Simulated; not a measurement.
**H on a Ti₂O(001) slab cut from the P-3m1 phase: a line through an energy map**

One line of a two-coordinate grid on H on a Ti₂O(001) slab cut from the P-3m1 phase (6 atoms of substrate and one adsorbate in a 1 × 1 cell): height of H7 above the plane of Ti6 is varied, at position of H7 along the long diagonal of the hexagonal surface cell, from above Ti6 = 3.44 Å.

Computed with an electronic-structure code (DFT PBE, scalar-relativistic, plane waves, PAW, unless a step's input says otherwise).

25 further runs of the same task are left out: 25 set aside as unsound or not needed.

### 1 The structure to begin with

The structure is trigonal, space group P3m1 (No. 156). Conventional cell: a = 2.979 Å, b = 2.979 Å, c = 24.328 Å, α = 90.00°, β = 90.00°, γ = 120.00°. Around Ti (site symmetry 3m) lie 3 O at 2.14 Å. Around O (site symmetry 3m) lie 6 Ti at 2.14 Å. Ti (site symmetry 3m) is surrounded by 3 O at 2.12 Å. O (site symmetry 3m) has 6 Ti at 2.12 to 2.14 Å as nearest neighbours. Ti (site symmetry 3m) is surrounded by 3 H at 1.76 Å and 3 O at 2.14 Å. H (site symmetry 3m) has 3 Ti at 1.76 Å as nearest neighbours.

Coordinates:

```cif
data_structure
_symmetry_space_group_name_H-M 'P 1'
_symmetry_Int_Tables_number 1
_cell_length_a 2.9790
_cell_length_b 2.9790
_cell_length_c 24.3283
_cell_angle_alpha 90.000
_cell_angle_beta 90.000
_cell_angle_gamma 120.000
_cell_volume 186.98
loop_
_atom_site_label
_atom_site_type_symbol
_atom_site_fract_x
_atom_site_fract_y
_atom_site_fract_z
_atom_site_occupancy
Ti1 Ti 0.33333 0.66667 0.16442 1
O1 O 0.00000 0.00000 0.21699 1
Ti2 Ti 0.66667 0.33333 0.26955 1
Ti3 Ti 0.33333 0.66667 0.36299 1
O2 O 0.00000 0.00000 0.41364 1
Ti4 Ti 0.66667 0.33333 0.46564 1
H1 H 0.33333 0.66667 0.48167 1
```

This is the geometry of the first run shown, built on a cell relaxed beforehand with the same method.

### 2 What is varied

Atoms count from 1 in the order of the input.

H is moved along a line over the surface and along the normal, above a rigid substrate.

First coordinate, position of H7 along the long diagonal of the hexagonal surface cell, from above Ti6: 9 values from 0.00 to 4.59 Å, periodic. Second coordinate, height of H7 above the plane of Ti6: 8 values from 0.39 to 3.67 Å.

Nothing else is relaxed. Points are written as (first, second).

### 3 The run at (3.44 Å, 0.39 Å)

The cell repeats along c, and a dipole correction in the vacuum removes the field between the copies.

input.yaml reads:

```yaml
crystal:
  lattice:
    - [2.9790013127, 0.0, 0.0]
    - [-1.4895006564, 2.5798908147, 0.0]
    - [0.0, 0.0, 24.3283307258]
  atoms:
    - { symbol: Ti, position: [0.3333333333, 0.6666666667, 0.1644173637] }
    - { symbol: O, position: [0.0, 0.0, 0.2169858379] }
    - { symbol: Ti, position: [0.6666666667, 0.3333333333, 0.2695543123] }
    - { symbol: Ti, position: [0.3333333333, 0.6666666667, 0.3629877671] }
    - { symbol: O, position: [0.0, 0.0, 0.4136432573] }
    - { symbol: Ti, position: [0.6666666667, 0.3333333333, 0.4656435681] }
    - { symbol: H, position: [1.3333333333, -0.3333333333, 0.4816742611], spin: 1.0 }
basis:
  ecutwfc: 420
kpoints:
  mp_grid: { grid: [9, 9, 1] }
hamiltonian:
  xc: pbe
scf:
  occupations: { method: gaussian, width: 0.1 }
output:
  forces: true
  eigenvalues: true
  populations: true
magnetization:
  spin_polarized: true
efield:
  axis: 3
  dipole_correction: true
  ramp_width: 0.04
```

Run with:

```bash
dft run input.yaml --threads 2 --pin off --max-ram 6144MiB --backend cpu --events-out ev --progress --plain --runs-dir out
```

What it wrote (excerpt; [...] marks lines left out):

```text
Warning: RAYON_NUM_THREADS=2 ignored (pool sized by the plan → 2); use --threads N
[...]
Pseudopotentials: kind: paw
Pseudopotential: Ti, paw, valence charge 12, recommended cutoff 420 eV (normal), Ti.paw
Pseudopotential: O, paw, valence charge 6, recommended cutoff 420 eV (normal), O.paw
Pseudopotential: H, paw, valence charge 1, recommended cutoff 420 eV (normal), H.paw
Functional definition: PBE
[...]
Crystal: 7 atoms, lattice volume = 186.975 Å³
Basis set: ecut = 420 eV, 3597 PW (Γ), exchange–correlation on 40×40×360 points (8 copies of the dense FFT grid, shifted against one another)
Bands: 38, of which v1, the nominal top of the filled ones, is band 31 counted from 1 (30 counted from 0)
Symmetry: 6 space group operations
k-points: 12 of 81 (time reversal used)
[...]
Starting moments: Σ|m| = 1 μB on 1 of 7 sites
[...]
SCF iter   1: F=—  HF=-11156.754197 eV  |F-HF|=—  |Δ(HF+E_count)|=         —  Δρ=4.49e-2 (↑3.90e-2 ↓4.49e-2)  dr2=5.06e1  dr2_m=2.46e-1  M=0.143 μB ∫|m|=0.215 μB  β_m=0.30  ethr=3.10e-3  p=-0.000 e·Å  D=-1.55e-6 V/Å  ΔV_dip=0.00 eV  dr2_dipole=8.44e0  V_vac-E_F(+/−)=7.33/7.33 eV  [...]
spin=Collinear: LDOS preconditioning applied to the charge; magnetization (m = ρ↑ − ρ↓) channel mixes plain (no charge-response kernel on spin).
[...]
at 3 of the mixer's solves, the last at iteration 15, it left a direction of its history that read negative out of its fit and stepped the other way along it
SCF converged after 30 iterations
Magnetization: 0.7570 μB (30.8785 up, 30.1215 down)
Absolute magnetization: 0.8584 μB (∫|ρ↑−ρ↓|, with the PAW one-centre terms)
Spin contamination: 0.0511 ħ² per cell (⟨S²⟩ above its minimum at these occupations)
[...]
Free energy (F): -11153.381571 eV
[...]
E sigma→0 (E₀):  -11153.370847 eV
Entropy (-TS):   -0.021449 eV (-3.064 meV/atom)
Fermi energy:    3.595261 eV
Dipole field:    D = 0.018263 V/Å  (p = 0.018871 e·Å, saw-weighted, corrected)
Work function:   Φ+ = 4.0879 eV   Φ− = 4.5322 eV
Levels:          The Fermi level and band energies are counted from a zero that moves with the ramp; work functions are not
[...]
--- Forces (eV/Å), atoms counted from 1 ---
  atom   1  Ti     0.00000000    -0.00000000     0.00576417
  atom   2  O     -0.00000000    -0.00000000     0.16328096
  atom   3  Ti     0.00000000     0.00000000     0.02454865
  atom   4  Ti     0.00000000    -0.00000000    -0.67922328
  atom   5  O      0.00000000     0.00000000    -0.09533356
  atom   6  Ti     0.00000000     0.00000000    -1.03602455
  atom   7  H     -0.00000000     0.00000000     1.61698245
[...]
--- Band table (eV; the first three rows and the last of 24) ---
[...]
--- Löwdin populations: 7 sites ---
  site symbol       q [e]    m [muB]
     0     Ti     11.5057     0.7007
     1      O      6.7127     0.0065
     2     Ti     11.5094    -0.0473
     3     Ti     11.5091     0.0240
     4      O      6.6815     0.0031
     5     Ti     11.3449     0.0235
     6      H      1.2572    -0.0003
  spilling = 0.007859 (of n_electrons = 61.000000)
```

Run time: 13 s. Hardware: 2 threads of Intel Xeon 6975P-C (Granite Rapids), shared host; peak memory 0.55 GiB.

From the log: work function 4.09 eV (top face), 4.53 eV (bottom face); dipole along +c 0.019 e·Å per cell.

### 4 Point (3.44 Å, 0.81 Å)

input.yaml: that of step 3 with these lines changed.

```diff
@@ -12,3 +12,3 @@
     - { symbol: Ti, position: [0.6666666667, 0.3333333333, 0.4656435681] }
-    - { symbol: H, position: [1.3333333333, -0.3333333333, 0.4816742611], spin: 1.0 }
+    - { symbol: H, position: [1.3333333333, -0.3333333333, 0.4989380843], spin: 1.0 }
 basis:
```

Run with:

```bash
dft run input.yaml --threads 2 --pin off --max-ram 6144MiB --backend cpu --events-out ev --progress --plain --runs-dir out
```

What it wrote (excerpt; [...] marks lines left out):

```text
[...]
at 8 of the mixer's solves, the last at iteration 21, it left a direction of its history that read negative out of its fit and stepped the other way along it
SCF converged after 45 iterations
Magnetization: -0.7028 μB (30.1486 up, 30.8514 down)
Absolute magnetization: 0.8292 μB (∫|ρ↑−ρ↓|, with the PAW one-centre terms)
Spin contamination: 0.0613 ħ² per cell (⟨S²⟩ above its minimum at these occupations)
[...]
Free energy (F): -11153.833938 eV
[...]
E sigma→0 (E₀):  -11153.823530 eV
Entropy (-TS):   -0.020817 eV (-2.974 meV/atom)
Fermi energy:    3.592654 eV
Dipole field:    D = 0.016754 V/Å  (p = 0.017312 e·Å, saw-weighted, corrected)
Work function:   Φ+ = 4.1344 eV   Φ− = 4.5420 eV
Levels:          The Fermi level and band energies are counted from a zero that moves with the ramp; work functions are not
[...]
--- Forces (eV/Å), atoms counted from 1 ---
  atom   1  Ti     0.00000000    -0.00000000     0.02986749
  atom   2  O      0.00000000    -0.00000000     0.16714095
  atom   3  Ti     0.00000000     0.00000000    -0.05807684
  atom   4  Ti     0.00000000    -0.00000000    -0.50978257
  atom   5  O      0.00000000     0.00000000     0.19230290
  atom   6  Ti    -0.00000000     0.00000000    -0.22426218
  atom   7  H      0.00000000     0.00000000     0.40282863
[...]
--- Band table (eV; the first three rows and the last of 24) ---
[...]
--- Löwdin populations: 7 sites ---
  site symbol       q [e]    m [muB]
     0     Ti     11.5066    -0.6825
     1      O      6.7117    -0.0061
     2     Ti     11.5088     0.0535
     3     Ti     11.5149    -0.0162
     4      O      6.6810    -0.0021
     5     Ti     11.3258    -0.0035
     6      H      1.2702     0.0005
  spilling = 0.007887 (of n_electrons = 61.000000)
```

Run time: 49 s. Hardware: 2 threads of Intel Xeon 6975P-C (Granite Rapids), shared host; peak memory 0.71 GiB.

From the log: work function 4.13 eV (top face), 4.54 eV (bottom face); dipole along +c 0.017 e·Å per cell.

### 5 A run with other settings

input.yaml: that of step 4 with these lines changed.

```diff
@@ -21,2 +21,3 @@
   occupations: { method: gaussian, width: 0.1 }
+  max_iter: 75
 output:
@@ -24,3 +25,2 @@
   eigenvalues: true
-  populations: true
 magnetization:
@@ -31 +31,2 @@
   ramp_width: 0.04
+total_charge: -6
```

Run with:

```bash
dft run input.yaml --threads 2 --pin off --max-ram 6144MiB --backend cpu --events-out ev --progress --plain --runs-dir out
```

What it wrote:

```text
Error: efield: with total_charge ≠ 0 without external_charges — the saw-weighted dipole of a charged cell depends on the ramp position (the isolated-slab reference a dipole correction restores does not exist for a charged slab), so the field energy is ill-defined under the jellium convention; neutralise the cell or drop the efield: block, which crystal.periodic lets a charged slab do
```

It took 0.02 s on 2 threads of Intel Xeon 6975P-C (Granite Rapids), shared host; peak memory 0.044 GiB.

### 6 Why it ended so

Nothing was computed: the input was turned down at the start. The line that matters: «efield: with total_charge ≠ 0 without external_charges — the saw-weighted dipole of a charged cell depends on the ramp position (the isolated-slab reference a dipole correction restores does not exist for a charged slab) ...»

Look at the input: total_charge is -6. The net charge is not the one intended, so the run treats another number of electrons.

The cure: delete total_charge (the default then holds).

### 7 Point (3.44 Å, 1.23 Å)

input.yaml: that of step 4 with these lines changed.

```diff
@@ -12,3 +12,3 @@
     - { symbol: Ti, position: [0.6666666667, 0.3333333333, 0.4656435681] }
-    - { symbol: H, position: [1.3333333333, -0.3333333333, 0.4989380843], spin: 1.0 }
+    - { symbol: H, position: [1.3333333333, -0.3333333333, 0.5162019075], spin: 1.0 }
 basis:
```

Run with:

```bash
dft run input.yaml --threads 2 --pin off --max-ram 6144MiB --backend cpu --events-out ev --progress --plain --runs-dir out
```

What it wrote (excerpt; [...] marks lines left out):

```text
[...]
at 6 of the mixer's solves, the last at iteration 19, it left a direction of its history that read negative out of its fit and stepped the other way along it
SCF converged after 28 iterations
Magnetization: -0.6802 μB (30.1599 up, 30.8401 down)
Absolute magnetization: 0.8319 μB (∫|ρ↑−ρ↓|, with the PAW one-centre terms)
Spin contamination: 0.0750 ħ² per cell (⟨S²⟩ above its minimum at these occupations)
[...]
Free energy (F): -11153.679330 eV
[...]
E sigma→0 (E₀):  -11153.668529 eV
Entropy (-TS):   -0.021602 eV (-3.086 meV/atom)
Fermi energy:    3.466209 eV
Dipole field:    D = -0.001639 V/Å  (p = -0.001694 e·Å, saw-weighted, corrected)
Work function:   Φ+ = 4.5841 eV   Φ− = 4.5442 eV
Levels:          The Fermi level and band energies are counted from a zero that moves with the ramp; work functions are not
[...]
--- Forces (eV/Å), atoms counted from 1 ---
  atom   1  Ti     0.00000000    -0.00000000     0.04553607
  atom   2  O     -0.00000000    -0.00000000     0.16181593
  atom   3  Ti     0.00000000     0.00000000    -0.11853987
  atom   4  Ti     0.00000000    -0.00000000    -0.37351441
  atom   5  O      0.00000000     0.00000000     0.23813147
  atom   6  Ti    -0.00000000    -0.00000000     1.14523590
  atom   7  H      0.00000000     0.00000000    -1.09865218
[...]
--- Band table (eV; the first three rows and the last of 24) ---
[...]
--- Löwdin populations: 7 sites ---
  site symbol       q [e]    m [muB]
     0     Ti     11.5066    -0.6768
     1      O      6.7111    -0.0062
     2     Ti     11.5091     0.0589
     3     Ti     11.5191    -0.0167
     4      O      6.6827    -0.0020
     5     Ti     11.3322     0.0074
     6      H      1.2520     0.0010
  spilling = 0.007987 (of n_electrons = 61.000000)
```

Run time: 14 s. Hardware: 2 threads of Intel Xeon 6975P-C (Granite Rapids), shared host; peak memory 0.54 GiB.

Read from this run: work function 4.58 eV (top face), 4.54 eV (bottom face).

### 8 The run at (3.44 Å, 1.65 Å)

input.yaml: that of step 7 with these lines changed.

```diff
@@ -12,3 +12,3 @@
     - { symbol: Ti, position: [0.6666666667, 0.3333333333, 0.4656435681] }
-    - { symbol: H, position: [1.3333333333, -0.3333333333, 0.5162019075], spin: 1.0 }
+    - { symbol: H, position: [1.3333333333, -0.3333333333, 0.5334657306], spin: 1.0 }
 basis:
```

Run with:

```bash
dft run input.yaml --threads 2 --pin off --max-ram 6144MiB --backend cpu --events-out ev --progress --plain --runs-dir out
```

What it wrote (excerpt; [...] marks lines left out):

```text
Warning: RAYON_NUM_THREADS=2 ignored (pool sized by the plan → 2); use --threads N
[...]
Pseudopotentials: kind: paw
Pseudopotential: Ti, paw, valence charge 12, recommended cutoff 420 eV (normal), Ti.paw
Pseudopotential: O, paw, valence charge 6, recommended cutoff 420 eV (normal), O.paw
Pseudopotential: H, paw, valence charge 1, recommended cutoff 420 eV (normal), H.paw
Functional definition: PBE
[...]
Crystal: 7 atoms, lattice volume = 186.975 Å³
Basis set: ecut = 420 eV, 3597 PW (Γ), exchange–correlation on 40×40×360 points (8 copies of the dense FFT grid, shifted against one another)
Bands: 38, of which v1, the nominal top of the filled ones, is band 31 counted from 1 (30 counted from 0)
Symmetry: 6 space group operations
k-points: 12 of 81 (time reversal used)
[...]
Starting moments: Σ|m| = 1 μB on 1 of 7 sites
[...]
Work function:   Φ+ = 5.1754 eV   Φ− = 4.5434 eV
Levels:          The Fermi level and band energies are counted from a zero that moves with the ramp; work functions are not
[...]
--- Forces (eV/Å), atoms counted from 1 ---
  atom   1  Ti     0.00000000    -0.00000000     0.05446178
  atom   2  O     -0.00000000    -0.00000000     0.15175304
  atom   3  Ti    -0.00000000     0.00000000    -0.13974662
  atom   4  Ti     0.00000000    -0.00000000    -0.32094130
  atom   5  O      0.00000000     0.00000000     0.18507880
  atom   6  Ti    -0.00000000    -0.00000000     2.11002381
  atom   7  H      0.00000000     0.00000000    -2.04063279
[...]
--- Band table (eV; the first three rows and the last of 24) ---
[...]
--- Löwdin populations: 7 sites ---
  site symbol       q [e]    m [muB]
     0     Ti     11.5061    -0.6793
     1      O      6.7110    -0.0067
     2     Ti     11.5101     0.0593
     3     Ti     11.5214    -0.0197
     4      O      6.6856    -0.0025
     5     Ti     11.3576     0.0140
     6      H      1.2120     0.0019
  spilling = 0.008134 (of n_electrons = 61.000000)
```

Wall time 14 s (2 threads of Intel Xeon 6975P-C (Granite Rapids), shared host); peak memory 0.56 GiB.

Read from this run: work function 5.18 eV (top face), 4.54 eV (bottom face); dipole along +c -0.027 e·Å per cell.

### 9 The run at (3.44 Å, 2.47 Å)

input.yaml: that of step 8 with these lines changed.

```diff
@@ -12,3 +12,3 @@
     - { symbol: Ti, position: [0.6666666667, 0.3333333333, 0.4656435681] }
-    - { symbol: H, position: [1.3333333333, -0.3333333333, 0.5334657306], spin: 1.0 }
+    - { symbol: H, position: [1.3333333333, -0.3333333333, 0.5671712902], spin: 1.0 }
 basis:
```

Run with:

```bash
dft run input.yaml --threads 2 --pin off --max-ram 6144MiB --backend cpu --events-out ev --progress --plain --runs-dir out
```

What it wrote (excerpt; [...] marks lines left out):

```text
[...]
at 2 of the mixer's solves, the last at iteration 14, it left a direction of its history that read negative out of its fit and stepped the other way along it
SCF converged after 40 iterations
Magnetization: -0.7887 μB (30.1056 up, 30.8944 down)
Absolute magnetization: 1.0162 μB (∫|ρ↑−ρ↓|, with the PAW one-centre terms)
Spin contamination: 0.0807 ħ² per cell (⟨S²⟩ above its minimum at these occupations)
[...]
Free energy (F): -11151.230036 eV
[...]
E sigma→0 (E₀):  -11151.215952 eV
Entropy (-TS):   -0.028168 eV (-4.024 meV/atom)
Fermi energy:    3.039143 eV
Dipole field:    D = -0.055136 V/Å  (p = -0.056971 e·Å, saw-weighted, corrected)
Work function:   Φ+ = 5.8855 eV   Φ− = 4.5442 eV
Levels:          The Fermi level and band energies are counted from a zero that moves with the ramp; work functions are not
[...]
--- Forces (eV/Å), atoms counted from 1 ---
  atom   1  Ti     0.00000000    -0.00000000     0.07717698
  atom   2  O     -0.00000000    -0.00000000     0.14414392
  atom   3  Ti    -0.00000000     0.00000000    -0.17159886
  atom   4  Ti     0.00000000    -0.00000000    -0.28362072
  atom   5  O      0.00000000     0.00000000     0.03205303
  atom   6  Ti    -0.00000000     0.00000000     2.11164896
  atom   7  H      0.00000000     0.00000000    -1.90980431
[...]
--- Band table (eV; the first three rows and the last of 24) ---
[...]
--- Löwdin populations: 7 sites ---
  site symbol       q [e]    m [muB]
     0     Ti     11.5051    -0.6839
     1      O      6.7110    -0.0082
     2     Ti     11.5126     0.0440
     3     Ti     11.5229    -0.0261
     4      O      6.6883    -0.0049
     5     Ti     11.4214    -0.1312
     6      H      1.1240     0.0718
  spilling = 0.008439 (of n_electrons = 61.000000)
```

It took 20 s on 2 threads of Intel Xeon 6975P-C (Granite Rapids), shared host; peak memory 0.55 GiB.

From the log: work function 5.89 eV (top face), 4.54 eV (bottom face); dipole along +c -0.057 e·Å per cell.

[end of part 1 of 2]
